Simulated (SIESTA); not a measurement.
# Ge3Pd: equation of state with LDA

Crystal: Ge3Pd.

```
Pd Ge
1.0
     4.14202    0.00000    0.00000
     0.00000    4.14202    0.00000
     0.00000    0.00000    4.14202
Pd Ge
1 3
Direct
  0.00000 0.00000 0.00000
  0.50000 0.50000 0.00000
  0.50000 0.00000 0.50000
  0.00000 0.50000 0.50000
```

The cell comes from a database or a generator and needn't be the stable form of this composition.

```yaml
Program: SIESTA 5.4.2
Task: equation of state
Functional: LDA
Potentials_or_basis: PseudoDojo 0.4 standard (LDA files)
Basis: DZP (energy shift 0.003 Ry; two zetas on semicore shells)
Grid_cutoff: 800 Ry
Energy_shift: 0.003 Ry
k_mesh: 7 × 7 × 7
Occupations: fermi-dirac, width 0.05 eV
Spin: no spin polarisation
```

```
Equilibrium volume : 16.65 Å³/atom (rough: see the caveat)
Bulk modulus       : 104 GPa (rough)
```

Energy against volume, from the lowest point:
```csv
volume (Å³/atom),energy (meV/atom)
16.700,0.00
17.055,3.07
17.410,10.38
17.766,21.51
18.121,35.91
18.476,53.34
18.831,73.29
```

All runs of the series together: 27 min on 1 thread of Intel(R) Xeon(R) Platinum 8259CL CPU @ 2.50GHz (Skylake/Cascade Lake), on a shared host.

Caveat: the minimum lies near or beyond the end of the volumes run; the basis of atomic orbitals isn't converged, which shifts pressures, moduli and gaps.
